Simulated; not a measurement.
# VRe: fixed spin moment, part 4 of 4

Aim: map the energy of VRe against its total spin moment, held by a constraint, beside free and non-magnetic runs and runs in a field. Methods of the runs shown: PAW.

DFT r²SCAN; a Materials Project cell. The steps go on from the part before.

### Step 10. Total moment held at 2.4 μB, PAW

The input, input.yaml:

```yaml
crystal:
  lattice:
    - [1.51484665, -2.1866679986, 0.0]
    - [1.51484665, 2.1866679986, 0.0]
    - [0.0, 0.0, 4.2305703037]
  atoms:
    - { symbol: V, position: [0.5, 0.5, 0.5], spin: 1.2 }
    - { symbol: Re, position: [0.0, 0.0, 0.0], spin: 1.2 }
magnetization:
  spin_polarized: true
  initial_magnetization: 2.4
  spin_locking: { lock_magnetization: hard }
kpoints:
  mp_grid: { grid: [13, 13, 8] }
scf:
  occupations: { method: fermi_dirac, width: 0.03 }
  lower_state_search: "off"
hamiltonian:
  xc: r2scan
  pseudopotentials: { kind: paw }
output:
  forces: true
  stress: true
  eigenvalues: true
  write_density: true
  write_potential: true
  elf: true
  volumetric_format: npy
```

The run is started by

```sh
dft run input.yaml --threads 1 --pin off --max-ram 3072MiB --backend cpu --events-out ev --progress --plain --runs-dir out
```

Standard output:

```text
Warning: This run holds its total moment fixed (magnetization.spin_locking.lock_magnetization: hard) and mixes its density by anderson or broyden (scf.mixing.algorithm, typed or taken by auto). Slabs with a fixed moment have converged under broyden above another state at the same moment, at the default mixing steps and at smaller ones, and under scf.lower_state_search: standard, light or off a state that such a mixer converges on is not tested for a lower one by that SCF's own steps. That does not show the result to be wrong. Run the deck again under scf.mixing.algorithm: msr1 (scf.max_iter of 400 or more; without the keys that msr1 refuses, which its refusal names) and compare the two as scf.mixing.restart in the input reference says. Such a run need not converge: where no other run does, the state stands unchecked
Warning: output.stress: scf.convergence.dr2_threshold = 1e-7 eV (the SCF's general default) is looser than the 2e-10 eV advised for a printed stress (1e-10 eV for each atom of the cell: 2). What an SCF threshold leaves in a stress goes as its square root, and in the free energy as the threshold itself, and one threshold admits the most on a small cell: of the crystals measured, under no hybrid functional and no lock of the moments, on runs that ended without the residual-converged pass, on stresses that held no estimate of that error, the worst erred by over 100 MPa in a component at 1e-7 eV an atom and by under 5 at 1e-10. Set scf.convergence.dr2_threshold to 2e-10 eV or tighter. The threshold is an SCF's pass mark: one that does not reach it within its budget of iterations ends unconverged, or closes short of it on a stop that the run arms, and scf.convergence.dr2_threshold's page says what that costs each kind of run
Engine: dft
Pseudopotentials: kind: paw
Pseudopotential: V, paw, valence charge 13, recommended cutoff 500 eV (meta_gga)
Pseudopotential: Re, paw, valence charge 15, recommended cutoff 500 eV (meta_gga)
Functional definition: r2SCAN
  parameter k0 = 0.174
  parameter k1 = 0.065
  parameter a1 = 4.9479
  exchange = r2scan_x(k0 = k0, k1 = k1, a1 = a1)
  correlation = r2scan_c
Crystal: 2 atoms, lattice volume = 28.027 Å³
Basis set: ecut = 500 eV, 713 PW (Γ), exchange–correlation on 80×80×128 points (64 copies of the dense FFT grid, shifted against one another)
Bands: 20, of which v1, the nominal top of the filled ones, is band 14 counted from 1 (13 counted from 0)
Symmetry: 8 space group operations
Space group: Cmmm (ITA 65), of the structure as read, at distance tolerance 3.0e-5 Å
Magnetic group: BNS 65.481 (UNI 579), of the structure as read, at distance tolerance 3.0e-5 Å
k-points: 245 of 1352
Non-local potential: V, projectors of the file, l = 0: 3, l = 1: 2, l = 2: 3, l = 3: 1
Non-local potential: Re, projectors of the file, l = 0: 3, l = 1: 2, l = 2: 2, l = 3: 1
PAW form: soft (Blöchl's): semilocal exchange-correlation on the pseudo side does not see the compensation charge
PAW frozen core: V, regenerated for the run's functional (the file was generated under x = pbe(κ = 0.804, μ = 0.2195149727645171), c = pbe(β = 0.06672455060314922))
PAW frozen core: Re, regenerated for the run's functional (the file was generated under x = pbe(κ = 0.804, μ = 0.2195149727645171), c = pbe(β = 0.06672455060314922))
PAW one-centre angular grid: V, 590 points (default); XC on 160 Gauss nodes
PAW one-centre angular grid: Re, 590 points (default); XC on 160 Gauss nodes
Initial density: superposition of atomic densities (chi_scale 0.1, normalization cell)
Starting moments: Σ|m| = 2.4 μB on 2 of 2 sites
Initial wavefunctions: pseudopotential atomic-orbital guess
Functional: x = r2scan, c = r2scan; τ floored in thin density (d = 2e-4 eV/Å³)
SCF iter   1: F=—  HF=-13797.248172 eV  |F-HF|=—  |Δ(HF+E_count)|=         —  Δρ=5.50e-2 (↑5.50e-2 ↓3.28e-2)  dr2=1.01e0  dr2_τ=3.45e-2  dr2_m=2.65e-1  M=2.400 μB ∫|m|=2.400 μB  β_m=1.20  ethr=3.10e-3  ⟨swp⟩=5.7  Hψ=39892  notcnv=0
preconditioner: auto → none  [metal: Δε(μ)=0.006 eV  Ē_g=6.238 eV  σ=0.030 eV  W_gap=0.05  n_scr=6 (ndim 8)  ℏωp=24.3 eV  f_vac=0.000  D(μ)=2.00/eV (n_scr^D=22)  sad-step TF]
SCF iter   2: F=—  HF=-13797.398685 eV  |F-HF|=—  |Δ(HF+E_count)|=   1.51e-1  Δρ=2.45e-2 (↑2.30e-2 ↓2.45e-2)  dr2=5.04e-1  dr2_τ=8.63e-3  dr2_m=2.05e-2  M=2.400 μB ∫|m|=2.400 μB  β_m=1.20  ethr=3.10e-3  ⟨swp⟩=2.5  Hψ=18979  notcnv=0  defer=360  κ⁻¹=1.0e0(r=1)
SCF iter   3: F=—  HF=-13797.354325 eV  |F-HF|=—  |Δ(HF+E_count)|=   4.44e-2  Δρ=1.77e-2 (↑1.77e-2 ↓1.42e-2)  dr2=3.88e-1  dr2_τ=1.20e-2  dr2_m=2.16e-3  M=2.400 μB ∫|m|=2.400 μB  β_m=1.20  ethr=1.80e-3  ⟨swp⟩=2.1  Hψ=16051  notcnv=0  defer=358  κ⁻¹=4.6e-1(r=2)
SCF iter   4: F=—  HF=-13797.371186 eV  |F-HF|=—  |Δ(HF+E_count)|=   1.69e-2  Δρ=1.70e-2 (↑1.70e-2 ↓9.74e-3)  dr2=2.40e-1  dr2_τ=3.11e-3  dr2_m=6.71e-3  M=2.400 μB ∫|m|=2.400 μB  β_m=1.20  ethr=1.39e-3  ⟨swp⟩=2.0  Hψ=14973  notcnv=0  defer=353  κ⁻¹=5.7e-2(r=3)
SCF iter   5: F=—  HF=-13797.384845 eV  |F-HF|=—  |Δ(HF+E_count)|=   1.37e-2  Δρ=5.19e-3 (↑5.19e-3 ↓4.98e-3)  dr2=8.33e-3  dr2_τ=3.46e-4  dr2_m=1.04e-4  M=2.400 μB ∫|m|=2.400 μB  β_m=1.20  ethr=8.58e-4  ⟨swp⟩=2.0  Hψ=13263  notcnv=0  defer=352  κ⁻¹=2.0e-3(r=4)
SCF iter   6: F=—  HF=-13797.414537 eV  |F-HF|=—  |Δ(HF+E_count)|=   2.97e-2  Δρ=3.06e-3 (↑3.06e-3 ↓2.16e-3)  dr2=2.42e-3  dr2_τ=8.82e-5  dr2_m=2.47e-4  M=2.400 μB ∫|m|=2.400 μB  β_m=1.20  ethr=2.97e-5  ⟨swp⟩=2.0  Hψ=18663  notcnv=0  defer=353  κ⁻¹=5.4e-4(r=5)
SCF iter   7: F=—  HF=-13797.423018 eV  |F-HF|=—  |Δ(HF+E_count)|=   8.48e-3  Δρ=1.10e-3 (↑1.10e-3 ↓5.92e-4)  dr2=4.16e-4  dr2_τ=1.57e-5  dr2_m=6.21e-5  M=2.400 μB ∫|m|=2.400 μB  β_m=1.20  ethr=8.65e-6  ⟨swp⟩=2.0  Hψ=18491  notcnv=0  defer=353  κ⁻¹=9.1e-5(r=6)
SCF iter   8: F=—  HF=-13797.424000 eV  |F-HF|=—  |Δ(HF+E_count)|=   9.82e-4  Δρ=3.68e-4 (↑3.68e-4 ↓2.59e-4)  dr2=5.16e-5  dr2_τ=1.79e-6  dr2_m=7.02e-6  M=2.400 μB ∫|m|=2.400 μB  β_m=1.20  ethr=1.49e-6  ⟨swp⟩=2.3  Hψ=13838  notcnv=0  defer=353  κ⁻¹=6.3e-6(r=7)
SCF iter   9: F=—  HF=-13797.424186 eV  |F-HF|=—  |Δ(HF+E_count)|=   1.86e-4  Δρ=1.96e-4 (↑1.96e-4 ↓1.28e-4)  dr2=1.56e-5  dr2_τ=4.87e-7  dr2_m=1.86e-6  M=2.400 μB ∫|m|=2.400 μB  β_m=1.20  ethr=1.84e-7  ⟨swp⟩=2.0  Hψ=15933  notcnv=0  defer=352  κ⁻¹=1.5e-6(r=8)
SCF iter  10: F=—  HF=-13797.424256 eV  |F-HF|=—  |Δ(HF+E_count)|=   6.99e-5  Δρ=5.22e-5 (↑5.22e-5 ↓4.96e-5)  dr2=1.10e-6  dr2_τ=5.42e-8  dr2_m=2.12e-7  M=2.400 μB ∫|m|=2.400 μB  β_m=1.20  ethr=5.58e-8  ⟨swp⟩=2.0  Hψ=15869  notcnv=0  defer=352  κ⁻¹=3.9e-7(r=8)
SCF iter  11: F=—  HF=-13797.424265 eV  |F-HF|=—  |Δ(HF+E_count)|=   8.32e-6  Δρ=2.37e-5 (↑1.72e-5 ↓2.37e-5)  dr2=1.97e-7  dr2_τ=7.78e-9  dr2_m=3.72e-8  M=2.400 μB ∫|m|=2.400 μB  β_m=1.20  ethr=3.95e-9  ⟨swp⟩=2.0  Hψ=15922  notcnv=0  defer=352  κ⁻¹=1.2e-7(r=8)
SCF iter  12: F=—  HF=-13797.424266 eV  |F-HF|=—  |Δ(HF+E_count)|=   1.62e-6  Δρ=1.24e-5 (↑1.24e-5 ↓1.14e-5)  dr2=3.65e-8  dr2_τ=2.04e-9  dr2_m=1.06e-8  M=2.400 μB ∫|m|=2.400 μB  β_m=1.20  ethr=3.57e-10  ⟨swp⟩=10.9  Hψ=58957  notcnv=0  κ⁻¹=1.2e-7(r=8)
SCF iter  13: F=—  HF=-13797.424267 eV  |F-HF|=—  |Δ(HF+E_count)|=   6.61e-7  Δρ=7.69e-6 (↑7.69e-6 ↓5.60e-6)  dr2=9.00e-9  dr2_τ=5.20e-10  dr2_m=2.49e-9  M=2.400 μB ∫|m|=2.400 μB  β_m=1.20  ethr=1.30e-10  ⟨swp⟩=8.1  Hψ=55455  notcnv=0  κ⁻¹=1.0e-6(r=8)
SCF iter  14: F=-13797.424267 eV  HF=-13797.424267 eV  |F-HF|=1.70e-8  |Δ(HF+E_count)|=   1.46e-7  Δρ=4.84e-6 (↑4.84e-6 ↓3.18e-6)  dr2=6.62e-9  dr2_τ=1.60e-10  dr2_m=6.48e-10  M=2.400 μB ∫|m|=2.400 μB  ethr=3.21e-11  ⟨swp⟩=7.3  Hψ=47738  notcnv=0
SCF 1 converged in 14 iterations: F = -13797.424267 eV  dr2 = 6.62e-9
this state was not tested for a lower state beside it, because the mixer in use, unlike msr1, does not test its closes by its own steps (another_mixer; see scf.mixing.algorithm and scf.lower_state_search)
SCF converged after 14 iterations
Magnetization: 2.4000 μB (15.2000 up, 12.8000 down)
Absolute magnetization: 2.4000 μB (∫|ρ↑−ρ↓|, with the PAW one-centre terms)
Spin contamination: 0.0394 ħ² per cell (⟨S²⟩ above its minimum at these occupations)
Per-site moments (μB) at R_I (Å): [(1.6977853067772966, 1.0732288973587372), (0.24874143236769583, 1.0732288973587372)]
Free energy (F): -13797.424267 eV
Harris-Foulkes:  -13797.424267 eV  (|F-HF|=1.70e-8)
Internal energy: -13797.417984 eV  (E = F + TS)
E sigma→0 (E₀):  -13797.421126 eV
Entropy (-TS):   -0.006283 eV (-3.141 meV/atom)
Fermi energy:    21.040963 (↑ 21.844055, ↓ 20.237871) eV
--- Per-component energies (eV) ---
  E_band       = -241.165225
  E_kinetic    = 880.480721
  E_local      = -1654.639364  (includes V_loc(G=0)·N_el)
  E_nonlocal   = 6.572473
  E_hartree    = 685.750713
  E_xc         = -514.113796
  E_vxc        = -525.972180  (∫ρ·V_xc dr)
  E_paw        = -9812.466743  (= ΣΔE_a)
  E_vpaw       = -349.380451  (= ΣTr[D̂ρ^β])
  E_aug_tail   = 0.000145  (compensation charges beyond the density's cutoff)
  E_vtau       = 30.272975  (kinetic-family band-sum trace: ∫τ·v_τ [+ j·A + Jᵃ·Aᵃ] dr)
  E_ewald      = -3388.265481
  E_core_change = -0.736652  (= ΣΔE_core)
  E_smearing   = -0.006283  (= −TS)
  E_closure    = -0.000000  (closes the sum)
  Σ components = -13797.424267   (vs F -13797.424267, Δ=0.00e0)
--- Forces (eV/Å), atoms counted from 1 ---
  atom   1  V      0.00000000    -0.00000000     0.00000000
  atom   2  Re     0.00000000     0.00000000     0.00000000
  max |Σ_I F_I| component: 6.51e-30 eV/Å
--- Stress (GPa, compression-positive) ---
       11.773309       0.000000       0.000000
        0.000000       9.294555       0.000000
        0.000000       0.000000      13.462928
  P = ⅓ Tr σ = 11.5103 GPa (115.103 kbar)
--- Band table (eV; the first three rows and the last of 490) ---
  k-point 0 ↑: bands = ["-61.0143", "-46.5821", "-22.4172", "-21.9352", "-21.7456", "-19.1340", "-19.0566", "-19.0172", "11.1676", "14.7691", "16.9782", "19.1155", "19.2361", "19.6148", "21.6467", "22.0546", "22.4490", "22.5041", "23.1068", "24.9597"]
  k-point 1 ↑: bands = ["-61.0143", "-46.5824", "-22.4027", "-21.9335", "-21.7456", "-19.1541", "-19.0593", "-19.0172", "11.3363", "14.8152", "17.0294", "19.2502", "19.2770", "19.5342", "21.0830", "22.1030", "22.3395", "22.4375", "23.0722", "24.6259"]
  k-point 2 ↑: bands = ["-61.0142", "-46.5831", "-22.3670", "-21.9292", "-21.7455", "-19.2033", "-19.0660", "-19.0171", "11.7992", "14.9085", "17.1673", "19.2121", "19.3263", "19.7505", "20.1008", "21.9596", "21.9767", "22.4106", "22.9901", "23.7680"]
  k-point 244 ↓: bands = ["-60.7139", "-44.3172", "-22.6443", "-22.1587", "-21.9846", "-17.3695", "-17.1505", "-17.1456", "15.4052", "16.5338", "18.9468", "19.0680", "19.8873", "21.0048", "22.2921", "22.9079", "25.6781", "25.8298", "27.5335", "28.8699"]
```

Wall time 65 s (1 thread of Arm Neoverse V1, shared host); peak memory 0.57 GiB.

In short: total moment 2.40 μB; site moments V1 1.70, Re2 0.25 μB; pressure 11.51 GPa; no gap.

The fields are shown in the conventional cell of this run's space group, carried over from its grid by interpolation.

Density in a lattice plane of the grid's cell (edges 3.03 and 4.23 Å, at 0.000 of the third edge), which holds V and Re.

Ten even steps from '0' (0.22 e/Å³) to '9' (16.77 e/Å³):
```
343210000000001234
332110000000001123
211000000000000011
000000000000000000
000000000000000000
000000000000000000
000000011111000000
000000124442100000
000001257875210000
000001368986310000
000001257875210000
000000124442100000
000000011111000000
000000000000000000
000000000000000000
000000000000000000
211000000000000011
332110000000001123
343210000000001234
333210000000001233
```
Columns run along the first of these edges and rows up along the second, over one cell in 18 and 20 even steps from the bottom left corner. Atoms in the plane (fractional): V at (0.50, 0.50), Re at (0.00, 0.00).

ELF in the same plane.

Values, 12 rows by 8 columns:
```
0.63 0.74 0.42 0.23 0.42 0.23 0.42 0.74
0.62 0.55 0.33 0.33 0.38 0.33 0.33 0.55
0.34 0.35 0.33 0.22 0.17 0.22 0.33 0.35
0.43 0.37 0.21 0.38 0.47 0.38 0.21 0.37
0.45 0.21 0.26 0.73 0.75 0.73 0.26 0.21
0.39 0.13 0.33 0.75 0.66 0.75 0.33 0.13
0.45 0.21 0.26 0.73 0.75 0.73 0.26 0.21
0.43 0.37 0.21 0.38 0.47 0.38 0.21 0.37
0.34 0.35 0.33 0.22 0.17 0.22 0.33 0.35
0.62 0.55 0.33 0.33 0.38 0.33 0.33 0.55
0.63 0.74 0.42 0.23 0.42 0.23 0.42 0.74
0.22 0.67 0.46 0.18 0.39 0.18 0.46 0.67
```
Columns run along the first of these edges and rows up along the second, over one cell in 8 and 12 even steps from the bottom left corner. Atoms in the plane (fractional): V at (0.50, 0.50), Re at (0.00, 0.00).

Both are smooth fields of the valence electrons: close to the nuclei they are not physical.

Spin density (up less down) in a lattice plane of the grid's cell (edges 3.03 and 4.23 Å, at 0.000 of the third edge), which holds V and Re.

Ten even steps from '0' (0.01 e/Å³) to '9' (2.22 e/Å³):
```
000000000000000000
000000000000000000
000000000000000000
000000000000000000
000000000000000000
000000000000000000
000000111111100000
000000123432100000
000001246764210000
000000258985200000
000001246764210000
000000123432100000
000000111111100000
000000000000000000
000000000000000000
000000000000000000
000000000000000000
000000000000000000
000000000000000000
000000000000000000
```
Columns run along the first of these edges and rows up along the second, over one cell in 18 and 20 even steps from the bottom left corner. Atoms in the plane (fractional): V at (0.50, 0.50), Re at (0.00, 0.00).

Maxima of ELF outside the ion cores: 0.48 between the atoms, 1.6 Å from Re.

### Step 11. Field of 300 T on the spins, PAW

The input, input.yaml:

```yaml
crystal:
  lattice:
    - [1.51484665, -2.1866679986, 0.0]
    - [1.51484665, 2.1866679986, 0.0]
    - [0.0, 0.0, 4.2305703037]
  atoms:
    - { symbol: V, position: [0.5, 0.5, 0.5], spin: 0.05 }
    - { symbol: Re, position: [0.0, 0.0, 0.0], spin: 0.05 }
magnetization:
  spin_polarized: true
  magnetic_field: 300
kpoints:
  mp_grid: { grid: [13, 13, 8] }
scf:
  occupations: { method: fermi_dirac, width: 0.03 }
  convergence: { dr2_threshold: 1.0e-10 }
  lower_state_search: "off"
hamiltonian:
  xc: r2scan
  pseudopotentials: { kind: paw }
output:
  forces: true
  stress: true
  eigenvalues: true
```

The run is started by

```sh
dft run input.yaml --threads 1 --pin off --max-ram 3072MiB --backend cpu --events-out ev --progress --plain --runs-dir out
```

Standard output, cut to the lines that bear on the results:

```text
[...]
[... 4 set-up lines as earlier in the session ...]
[...]
Crystal: 2 atoms, lattice volume = 28.027 Å³
Basis set: ecut = 500 eV, 713 PW (Γ), exchange–correlation on 80×80×128 points (64 copies of the dense FFT grid, shifted against one another)
[...]
--- Stress (GPa, compression-positive) ---
       -1.139488       0.000000       0.000000
        0.000000      -2.535852       0.000000
        0.000000       0.000000      -1.475018
  P = ⅓ Tr σ = -1.7168 GPa (-17.168 kbar)
--- Band table (eV; the first three rows and the last of 490) ---
  k-point 0 ↑: bands = ["-61.2941", "-46.0177", "-22.6224", "-22.1786", "-21.9595", "-18.6883", "-18.4180", "-18.2993", "11.3126", "15.0815", "17.0231", "19.4632", "19.7047", "20.4785", "21.8343", "22.3949", "22.7840", "22.8043", "23.0976"]
[...]
```

Run time: 69 s. Hardware: 1 thread of Arm Neoverse V1, shared host; peak memory 0.58 GiB.

Result: total moment 0.02 μB; site moments V1 0.01, Re2 0.00 μB; pressure -1.72 GPa; no gap.

### Step 12. Field of 600 T on the spins, PAW

input.yaml: that of step 11 with these lines changed.

```diff
@@ -10,3 +10,3 @@
   spin_polarized: true
-  magnetic_field: 300
+  magnetic_field: 600
 kpoints:
```

The run is started by

```sh
dft run input.yaml --threads 1 --pin off --max-ram 3072MiB --backend cpu --events-out ev --progress --plain --runs-dir out
```

Standard output, cut to the lines that bear on the results:

```text
[...]
[... 4 set-up lines as earlier in the session ...]
[...]
Crystal: 2 atoms, lattice volume = 28.027 Å³
Basis set: ecut = 500 eV, 713 PW (Γ), exchange–correlation on 80×80×128 points (64 copies of the dense FFT grid, shifted against one another)
[...]
--- Stress (GPa, compression-positive) ---
       -1.189974       0.000000       0.000000
        0.000000      -2.456214       0.000000
        0.000000       0.000000      -1.500592
  P = ⅓ Tr σ = -1.7156 GPa (-17.156 kbar)
--- Band table (eV; the first three rows and the last of 490) ---
  k-point 0 ↑: bands = ["-61.3123", "-46.0437", "-22.6404", "-22.1973", "-21.9784", "-18.7129", "-18.4454", "-18.3253", "11.2920", "15.0608", "17.0025", "19.4394", "19.6812", "20.4481", "21.8140", "22.3731", "22.7638", "22.7838", "23.0779"]
[...]
```

It took 60 s on 1 thread of Arm Neoverse V1, shared host; peak memory 0.58 GiB.

Read from it: total moment 0.04 μB; site moments V1 0.03, Re2 0.01 μB; pressure -1.72 GPa; no gap.

### Step 13. All runs together

The reference is each method's run without spin polarisation. Energies of runs in a field hold the field's term.

| run | method | energy from the method's reference (meV/atom) | total moment (μB) | largest site moment (μB) | cycles | time |
| --- | --- | --- | --- | --- | --- | --- |
| free moments from the typed start | PAW | 0.0 | 0.00 | 0.00 | 22 | 96 s |
| no spin polarisation | PAW | 0.0 | – | – | 8 | 18 s |
| total moment held at 0 μB | PAW | 0.0 | 0.00 | 0.00 | 9 | 17 s |
| total moment held at 0.1 μB | PAW | 2.0 | 0.10 | 0.07 | 15 | 58 s |
| total moment held at 0.3 μB | PAW | 15.6 | 0.30 | 0.20 | 15 | 56 s |
| total moment held at 0.6 μB | PAW | 59.6 | 0.60 | 0.44 | 14 | 51 s |
| total moment held at 1 μB | PAW | 140.1 | 1.00 | 0.75 | 14 | 51 s |
| total moment held at 1.6 μB | PAW | 297.3 | 1.60 | 1.19 | 14 | 51 s |
| total moment held at 2.4 μB | PAW | 568.3 | 2.40 | 1.70 | 14 | 65 s |
| field of 300 T on the spins | PAW | -0.1 | 0.02 | 0.01 | 19 | 69 s |
| field of 600 T on the spins | PAW | -0.4 | 0.04 | 0.03 | 17 | 60 s |

### Step 14. What came out

The summary covers parts 1 to 4.

| quantity | value |
| --- | --- |
| free moment (PAW) | 0.00 μB/cell |
| gain by magnetism (PAW) | 0.0 meV/atom |
| moment in 300 T (PAW) | 0.021 μB/cell |

What this shows: By PAW the moments die away or gain nothing: the crystal is non-magnetic at this level. Among the values held (PAW) the energy is lowest at 0.00 μB (-0.0 meV/atom) and highest at 2.40 μB (+568.3). A field of 300 T moves the moment from 0.000 to 0.021 μB a cell, 0.071 μB per 1000 T if taken as linear, which it needn't be. Spin fluctuations and temperature are left out. The magnetic state is the one reached from the start moments in this cell; it needn't be the ground state. Spin-orbit coupling is left out, though the cell holds Re; in elements this heavy it can shift bands and gaps by tenths of an eV. The k mesh (13×13×8) wasn't tested for convergence.
